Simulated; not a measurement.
**Ta4O: how settings move the results**

The task, for Ta4O: see how the SCF method moves the results.

Program: an electronic-structure code. Level of theory: DFT PBE, scalar-relativistic, plane waves, PAW. These are calculated values, not measurements.

1 further run of the same task is left out (set aside as unsound or not needed).

## (1) Starting point

Symmetry: P4/mmm, No. 123, tetragonal system. The conventional cell has a = 3.257 Å, b = 3.257 Å, c = 7.409 Å, α = 90.00°, β = 90.00°, γ = 90.00°. Around Ta (site symmetry 4/mmm) lie 4 O at 2.30 Å. Around Ta (site symmetry 4mm) lie 1 O at 2.10 Å. Ta (site symmetry 4/mmm) has 8 Ta at 2.81 Å as nearest neighbours. O (site symmetry 4/mmm) is surrounded by 6 Ta at 2.10 to 2.30 Å.

Coordinates:

```
CELL_PARAMETERS angstrom
3.25750 0.00000 0.00000
0.00000 3.25750 0.00000
0.00000 0.00000 7.40934
ATOMIC_POSITIONS crystal
Ta 0.00000 0.00000 0.50000
Ta 0.50000 0.50000 0.78316
Ta 0.50000 0.50000 0.21684
Ta 0.00000 0.00000 0.00000
O 0.50000 0.50000 0.50000
```

The structure comes from the Materials Project (structure only); it is used as listed.

## (2) The base run, which the others are set against

Contents of input.yaml:

```yaml
crystal:
  lattice:
    - [3.257497, 0.0, 0.0]
    - [0.0, 3.257497, 0.0]
    - [0.0, 0.0, 7.409341]
  atoms:
    - { symbol: Ta, position: [0.0, 0.0, 0.5] }
    - { symbol: Ta, position: [0.5, 0.5, 0.783158] }
    - { symbol: Ta, position: [0.5, 0.5, 0.216842] }
    - { symbol: Ta, position: [0.0, 0.0, 0.0] }
    - { symbol: O, position: [0.5, 0.5, 0.5] }
basis:
  ecutwfc: 420
kpoints:
  mp_grid: { grid: [12, 12, 6] }
hamiltonian:
  xc: pbe
scf:
  occupations: { method: gaussian, width: 0.1 }
output:
  forces: true
  stress: true
  eigenvalues: true
  populations: true
  write_density: true
  write_potential: true
  elf: true
  volumetric_format: npy
```

Its results, from an earlier run: -8059.3651 eV/atom at zero smearing, pressure -0.83 GPa, largest force 0.057 eV/Å, no gap on the mesh, in 8 SCF cycles and 32 s.

## (3) SCF method: broyden

Changes to input.yaml since step 2:

```diff
@@ -19,2 +19,6 @@
   occupations: { method: gaussian, width: 0.1 }
+  mixing: { algorithm: broyden }
+  max_iter: 120
+  lower_state_search: "off"
+  initial_density: { chi_scale: 0, normalization: atom }
 output:
@@ -23,6 +27 @@
   eigenvalues: true
-  populations: true
-  write_density: true
-  write_potential: true
-  elf: true
-  volumetric_format: npy
```

The run is started by

```sh
$ dft run input.yaml --threads 1 --pin off --max-ram 2560MiB --backend cpu --events-out ev --progress --plain --runs-dir out
```

The log of the run:

```text
Warning: RAYON_NUM_THREADS=1 ignored (pool sized by the plan → 1); use --threads N
Engine: dft, x86_64-unknown-linux-gnu
Pseudopotentials: kind: paw
Pseudopotential: Ta, paw, valence charge 13, recommended cutoff 420 eV (normal), Ta.paw
Pseudopotential: O, paw, valence charge 6, recommended cutoff 420 eV (normal), O.paw
Functional definition: PBE
  parameter kappa = 0.804
  parameter beta = 0.06672455060314922
  exchange = pbe_x(kappa = kappa, mu = beta*pi^2/3)
  correlation = pbe_c(beta = beta)
Crystal: 5 atoms, lattice volume = 78.623 Å³
Basis set: ecut = 420 eV, 1569 PW (Γ), exchange–correlation on 48×48×100 points (8 copies of the dense FFT grid, shifted against one another)
Bands: 35, of which v1, the nominal top of the filled ones, is band 29 counted from 1 (28 counted from 0)
Symmetry: 16 space group operations
Space group: P4/mmm (ITA 123), of the structure as read, at distance tolerance 4.3e-5 Å
k-points: 112 of 864
Non-local potential: Ta, projectors of the file, l = 0: 3, l = 1: 2, l = 2: 2, l = 3: 1
Non-local potential: O, projectors of the file, l = 0: 2, l = 1: 2, l = 2: 1
PAW form: soft (Blöchl's): semilocal exchange-correlation on the pseudo side does not see the compensation charge
PAW one-centre angular grid: Ta, 590 points (default); XC on 64 Gauss nodes
PAW one-centre angular grid: O, 110 points (default); XC on 64 Gauss nodes
Initial density: superposition of atomic densities (neutral atoms: chi_scale 0, normalization atom)
Initial wavefunctions: pseudopotential atomic-orbital guess
Functional: x = pbe(κ = 0.804, μ = 0.2195149727645171), c = pbe(β = 0.06672455060314922)
SCF iter   1: F=—  HF=-40299.494282 eV  |F-HF|=—  |Δ(HF+E_count)|=         —  Δρ=8.41e-2  dr2=2.14e1  ethr=3.10e-3  ⟨swp⟩=4.5  Hψ=15262  notcnv=0
preconditioner: auto → Kerker (q_TF=auto, 2.593 Å⁻¹)  [metal: Δε(μ)=0.014 eV  Ē_g=6.089 eV  σ=0.100 eV  W_gap=0.08  n_scr=26 (ndim 8)  ℏωp=20.5 eV  f_vac=0.000  D(μ)=1.92/eV (n_scr^D=8)]
SCF iter   2: F=—  HF=-40297.302396 eV  |F-HF|=—  |Δ(HF+E_count)|=    2.19e0  Δρ=3.74e-2  dr2=4.02e0  ethr=3.10e-3  ⟨swp⟩=3.1  Hψ=7332  notcnv=0  defer=134  κ⁻¹=1.0e0(r=1)
SCF iter   3: F=—  HF=-40296.919541 eV  |F-HF|=—  |Δ(HF+E_count)|=   3.83e-1  Δρ=1.77e-2  dr2=3.36e-1  ethr=3.10e-3  ⟨swp⟩=2.5  Hψ=5512  notcnv=0  defer=128  κ⁻¹=8.8e-2(r=2)
SCF iter   4: F=—  HF=-40296.857533 eV  |F-HF|=—  |Δ(HF+E_count)|=   6.20e-2  Δρ=8.50e-3  dr2=1.30e-1  ethr=5.79e-4  ⟨swp⟩=2.1  Hψ=4883  notcnv=0  defer=129  κ⁻¹=7.0e-3(r=3)
SCF iter   5: F=—  HF=-40296.831645 eV  |F-HF|=—  |Δ(HF+E_count)|=   2.59e-2  Δρ=2.55e-3  dr2=5.44e-3  ethr=2.24e-4  ⟨swp⟩=2.0  Hψ=5093  notcnv=0  defer=129  κ⁻¹=1.1e-4(r=4)
SCF iter   6: F=—  HF=-40296.830269 eV  |F-HF|=—  |Δ(HF+E_count)|=   1.38e-3  Δρ=7.06e-4  dr2=3.64e-4  ethr=9.37e-6  ⟨swp⟩=2.8  Hψ=8026  notcnv=0  defer=124  κ⁻¹=1.1e-5(r=5)
SCF iter   7: F=—  HF=-40296.830226 eV  |F-HF|=—  |Δ(HF+E_count)|=   4.22e-5  Δρ=3.31e-4  dr2=9.86e-5  ethr=6.28e-7  ⟨swp⟩=2.0  Hψ=5114  notcnv=0  defer=124  κ⁻¹=4.4e-6(r=6)
SCF iter   8: F=—  HF=-40296.830219 eV  |F-HF|=—  |Δ(HF+E_count)|=   7.18e-6  Δρ=1.26e-4  dr2=7.44e-6  ethr=1.70e-7  ⟨swp⟩=2.1  Hψ=4848  notcnv=0  defer=124  κ⁻¹=4.5e-7(r=7)
SCF iter   9: F=—  HF=-40296.830218 eV  |F-HF|=—  |Δ(HF+E_count)|=   1.25e-6  Δρ=3.42e-5  dr2=1.67e-6  ethr=1.28e-8  ⟨swp⟩=2.0  Hψ=6925  notcnv=0  defer=124  κ⁻¹=1.2e-8(r=8)
SCF iter  10: F=—  HF=-40296.830218 eV  |F-HF|=—  |Δ(HF+E_count)|=   1.69e-7  Δρ=1.20e-5  dr2=4.30e-7  ethr=2.87e-9  ⟨swp⟩=2.0  Hψ=4960  notcnv=0  defer=124  κ⁻¹=1.6e-8(r=8)
SCF iter  11: F=-40296.830218 eV  HF=-40296.830218 eV  |F-HF|=9.09e-10  |Δ(HF+E_count)|=   4.04e-8  Δρ=3.38e-6  dr2=4.98e-9  ethr=1.72e-10  ⟨swp⟩=10.1  Hψ=16341  notcnv=0
SCF 1 converged in 11 iterations: F = -40296.830218 eV  dr2 = 4.98e-9
SCF converged after 11 iterations
Stability not checked: this state was not tested for a lower state beside it, because the mixer in use, unlike msr1, does not test its closes by its own steps (another_mixer; see scf.mixing.algorithm and scf.lower_state_search)
Free energy (F): -40296.830218 eV
Harris-Foulkes:  -40296.830218 eV  (|F-HF|=9.09e-10)
Internal energy: -40296.821251 eV  (E = F + TS)
E sigma→0 (E₀):  -40296.825734 eV
Entropy (-TS):   -0.008967 eV (-1.793 meV/atom)
Fermi energy:    18.764117 eV
--- Per-component energies (eV) ---
  E_band       = -414.610774
  E_kinetic    = 1640.444504
  E_local      = -2520.392598  (includes V_loc(G=0)·N_el)
  E_nonlocal   = 106.298444
  E_hartree    = 878.599247
  E_xc         = -947.524037
  E_vxc        = -910.342991  (∫ρ·V_xc dr)
  E_paw        = -33744.717774  (= ΣΔE_a)
  E_vpaw       = -487.822582  (= ΣTr[D̂ρ^β])
  E_aug_tail   = 0.003114  (compensation charges beyond the density's cutoff)
  E_ewald      = -5709.532150
  E_smearing   = -0.008967  (= −TS)
  E_closure    = -0.000000  (closes the sum)
  Σ components = -40296.830218   (vs F -40296.830218, Δ=0.00e0)
--- Forces (eV/Å), atoms counted from 1 ---
  atom   1  Ta    -0.00000000     0.00000000     0.00000000
  atom   2  Ta     0.00000000     0.00000000    -0.05674847
  atom   3  Ta     0.00000000     0.00000000     0.05674847
  atom   4  Ta    -0.00000000     0.00000000     0.00000000
  atom   5  O      0.00000000     0.00000000     0.00000000
  max |Σ_I F_I| component: 6.94e-18 eV/Å
--- Stress (GPa, compression-positive) ---
       -0.674037       0.000000       0.000000
        0.000000      -0.674037       0.000000
        0.000000       0.000000      -1.150479
  P = ⅓ Tr σ = -0.8329 GPa (-8.329 kbar)
--- Band table (eV; the first three rows and the last of 112) ---
  k-point 0: bands = ["-50.1522", "-48.9897", "-48.9748", "-48.2097", "-16.7318", "-16.7318", "-16.3945", "-15.8204", "-15.6982", "-15.4915", "-15.4915", "-15.3569", "-15.3569", "-14.7917", "-14.5129", "-14.5129", "-3.3900", "10.5198", "11.3550", "11.8697", "11.8697", "14.4251", "14.5523", "14.6144", "16.1762", "17.2213", "18.3264", "18.3264", "18.5666", "19.3067", "19.8059", "19.8059", "20.0798", "20.4216", "20.4483"]
  k-point 1: bands = ["-50.1522", "-48.9898", "-48.9747", "-48.2097", "-16.7317", "-16.7317", "-16.3966", "-15.8157", "-15.6971", "-15.4935", "-15.4935", "-15.3549", "-15.3549", "-14.7961", "-14.5131", "-14.5131", "-3.3857", "10.3207", "11.6225", "11.8708", "11.8708", "14.0617", "14.6121", "14.8721", "15.9130", "17.5171", "18.3094", "18.3094", "18.6844", "19.3518", "19.6652", "19.6652", "20.2202", "20.2892", "20.7142"]
  k-point 2: bands = ["-50.1522", "-48.9900", "-48.9745", "-48.2097", "-16.7315", "-16.7315", "-16.4007", "-15.8066", "-15.6946", "-15.4972", "-15.4972", "-15.3510", "-15.3510", "-14.8051", "-14.5134", "-14.5134", "-3.3771", "10.0563", "11.8728", "11.8728", "12.1189", "13.4954", "14.7883", "15.1592", "15.4811", "17.9909", "18.2740", "18.2740", "18.8675", "19.4796", "19.5087", "19.5087", "20.0246", "20.6021", "20.7675"]
  k-point 111: bands = ["-50.1321", "-48.9620", "-48.9565", "-48.2010", "-16.9662", "-16.9662", "-16.2848", "-15.8188", "-15.8188", "-15.7187", "-15.6399", "-15.5499", "-15.5499", "-14.8866", "-14.6181", "-14.6181", "-3.1455", "10.6871", "10.9299", "10.9299", "15.0666", "15.4879", "15.5289", "15.5289", "16.0373", "17.0745", "17.0745", "18.7868", "18.7868", "20.4400", "20.6775", "20.6775", "21.6949", "21.9743", "23.1908"]
```

Run time: 22 s. Hardware: 1 thread of AMD EPYC 7R43 (Zen 3), shared host; peak memory 0.51 GiB.

This run gives -8059.3651 eV/atom at zero smearing, pressure -0.83 GPa, largest force 0.057 eV/Å and no gap on the mesh.

## (4) SCF method: msr1

Changes to input.yaml since step 3:

```diff
@@ -19,3 +19,3 @@
   occupations: { method: gaussian, width: 0.1 }
-  mixing: { algorithm: broyden }
+  mixing: { algorithm: msr1 }
   max_iter: 120
```

The run is started by

```sh
$ dft run input.yaml --threads 1 --pin off --max-ram 2560MiB --backend cpu --events-out ev --progress --plain --runs-dir out
```

The log of the run:

```text
Warning: RAYON_NUM_THREADS=1 ignored (pool sized by the plan → 1); use --threads N
[... 9 set-up lines as earlier in the session ...]
Crystal: 5 atoms, lattice volume = 78.623 Å³
Basis set: ecut = 420 eV, 1569 PW (Γ), exchange–correlation on 48×48×100 points (8 copies of the dense FFT grid, shifted against one another)
Bands: 35, of which v1, the nominal top of the filled ones, is band 29 counted from 1 (28 counted from 0)
[... 2 set-up lines as earlier in the session ...]
k-points: 112 of 864
[... 8 set-up lines as earlier in the session ...]
SCF iter   1: F=—  HF=-40299.493984 eV  |F-HF|=—  |Δ(HF+E_count)|=         —  Δρ=8.41e-2  dr2=2.14e1  ethr=3.10e-3  ⟨swp⟩=4.5  Hψ=15262  notcnv=0
preconditioner: auto → Kerker (q_TF=auto, 2.593 Å⁻¹)  [metal: Δε(μ)=0.014 eV  Ē_g=6.089 eV  σ=0.100 eV  W_gap=0.08  n_scr=26 (ndim 8)  ℏωp=20.5 eV  f_vac=0.000  D(μ)=1.92/eV (n_scr^D=8)]
SCF iter   2: F=—  HF=-40297.302400 eV  |F-HF|=—  |Δ(HF+E_count)|=    2.19e0  Δρ=3.74e-2  dr2=4.02e0  ethr=3.10e-3  ⟨swp⟩=3.1  Hψ=7332  notcnv=0  defer=134
SCF iter   3: F=—  HF=-40296.917789 eV  |F-HF|=—  |Δ(HF+E_count)|=   3.85e-1  Δρ=1.83e-2  dr2=3.31e-1  ethr=3.10e-3  ⟨swp⟩=2.5  Hψ=5469  notcnv=0  defer=127
SCF iter   4: F=—  HF=-40296.847846 eV  |F-HF|=—  |Δ(HF+E_count)|=   6.99e-2  Δρ=6.36e-3  dr2=1.03e-1  ethr=5.71e-4  ⟨swp⟩=2.1  Hψ=6155  notcnv=0  defer=129
SCF iter   5: F=—  HF=-40296.831406 eV  |F-HF|=—  |Δ(HF+E_count)|=   1.64e-2  Δρ=1.81e-3  dr2=6.15e-3  ethr=1.77e-4  ⟨swp⟩=2.0  Hψ=4509  notcnv=0  defer=129
SCF iter   6: F=—  HF=-40296.830500 eV  |F-HF|=—  |Δ(HF+E_count)|=   9.06e-4  Δρ=5.94e-4  dr2=6.13e-4  ethr=1.06e-5  ⟨swp⟩=2.2  Hψ=5885  notcnv=0  defer=124
SCF iter   7: F=—  HF=-40296.830435 eV  |F-HF|=—  |Δ(HF+E_count)|=   6.49e-5  Δρ=2.53e-4  dr2=7.97e-5  ethr=1.06e-6  ⟨swp⟩=2.0  Hψ=5148  notcnv=0  defer=124
SCF iter   8: F=—  HF=-40296.830219 eV  |F-HF|=—  |Δ(HF+E_count)|=   2.16e-4  Δρ=6.93e-5  dr2=1.03e-5  ethr=1.37e-7  ⟨swp⟩=2.0  Hψ=5340  notcnv=0  defer=124
SCF iter   9: F=-40296.830218 eV  HF=-40296.830218 eV  |F-HF|=4.75e-8  |Δ(HF+E_count)|=   1.13e-6  Δρ=8.30e-6  dr2=7.67e-8  ethr=1.72e-10  ⟨swp⟩=11.2  Hψ=20145  notcnv=0
SCF 1 converged in 9 iterations: F = -40296.830218 eV  dr2 = 7.67e-8
SCF converged after 9 iterations
Free energy (F): -40296.830218 eV
Harris-Foulkes:  -40296.830218 eV  (|F-HF|=4.75e-8)
Internal energy: -40296.821250 eV  (E = F + TS)
E sigma→0 (E₀):  -40296.825734 eV
Entropy (-TS):   -0.008968 eV (-1.794 meV/atom)
Fermi energy:    18.764112 eV
--- Per-component energies (eV) ---
  E_band       = -414.612317
  E_kinetic    = 1640.445682
  E_local      = -2520.394726  (includes V_loc(G=0)·N_el)
  E_nonlocal   = 106.298888
  E_hartree    = 878.600283
  E_xc         = -947.524201
  E_vxc        = -910.343148  (∫ρ·V_xc dr)
  E_paw        = -33744.718141  (= ΣΔE_a)
  E_vpaw       = -487.822449  (= ΣTr[D̂ρ^β])
  E_aug_tail   = 0.003114  (compensation charges beyond the density's cutoff)
  E_ewald      = -5709.532150
  E_smearing   = -0.008968  (= −TS)
  E_closure    = 0.000000  (closes the sum)
  Σ components = -40296.830218   (vs F -40296.830218, Δ=0.00e0)
--- Forces (eV/Å), atoms counted from 1 ---
  atom   1  Ta    -0.00000000     0.00000000     0.00000000
  atom   2  Ta     0.00000000     0.00000000    -0.05689202
  atom   3  Ta     0.00000000     0.00000000     0.05689202
  atom   4  Ta    -0.00000000    -0.00000000     0.00000000
  atom   5  O      0.00000000     0.00000000     0.00000000
  max |Σ_I F_I| component: 6.94e-18 eV/Å
--- Stress (GPa, compression-positive) ---
       -0.673885       0.000000       0.000000
        0.000000      -0.673885       0.000000
        0.000000       0.000000      -1.150936
  P = ⅓ Tr σ = -0.8329 GPa (-8.329 kbar)
--- Band table (eV; the first three rows and the last of 112) ---
  k-point 0: bands = ["-50.1521", "-48.9898", "-48.9750", "-48.2097", "-16.7317", "-16.7317", "-16.3945", "-15.8205", "-15.6983", "-15.4916", "-15.4916", "-15.3571", "-15.3571", "-14.7917", "-14.5129", "-14.5129", "-3.3900", "10.5198", "11.3550", "11.8697", "11.8697", "14.4250", "14.5524", "14.6144", "16.1763", "17.2213", "18.3264", "18.3264", "18.5666", "19.3067", "19.8059", "19.8059", "20.0798", "20.4216", "20.4483"]
  k-point 1: bands = ["-50.1521", "-48.9899", "-48.9748", "-48.2097", "-16.7316", "-16.7316", "-16.3966", "-15.8158", "-15.6972", "-15.4936", "-15.4936", "-15.3550", "-15.3550", "-14.7961", "-14.5131", "-14.5131", "-3.3857", "10.3207", "11.6224", "11.8708", "11.8708", "14.0616", "14.6122", "14.8722", "15.9131", "17.5170", "18.3094", "18.3094", "18.6845", "19.3518", "19.6652", "19.6652", "20.2202", "20.2892", "20.7142"]
  k-point 2: bands = ["-50.1521", "-48.9901", "-48.9746", "-48.2097", "-16.7315", "-16.7315", "-16.4007", "-15.8067", "-15.6947", "-15.4973", "-15.4973", "-15.3511", "-15.3511", "-14.8051", "-14.5134", "-14.5134", "-3.3771", "10.0563", "11.8728", "11.8728", "12.1189", "13.4954", "14.7883", "15.1592", "15.4811", "17.9909", "18.2740", "18.2740", "18.8675", "19.4796", "19.5087", "19.5087", "20.0246", "20.6021", "20.7675"]
  k-point 111: bands = ["-50.1320", "-48.9621", "-48.9567", "-48.2010", "-16.9661", "-16.9661", "-16.2848", "-15.8189", "-15.8189", "-15.7188", "-15.6400", "-15.5501", "-15.5501", "-14.8866", "-14.6181", "-14.6181", "-3.1455", "10.6871", "10.9299", "10.9299", "15.0666", "15.4879", "15.5288", "15.5288", "16.0374", "17.0745", "17.0745", "18.7869", "18.7869", "20.4401", "20.6775", "20.6775", "21.6949", "21.9744", "23.1908"]
```

It took 21 s on 1 thread of AMD EPYC 7R43 (Zen 3), shared host; peak memory 0.5 GiB.

Read-out: -8059.3651 eV/atom at zero smearing, pressure -0.83 GPa, largest force 0.057 eV/Å and no gap on the mesh.

(Continued in part 2 of 2.)
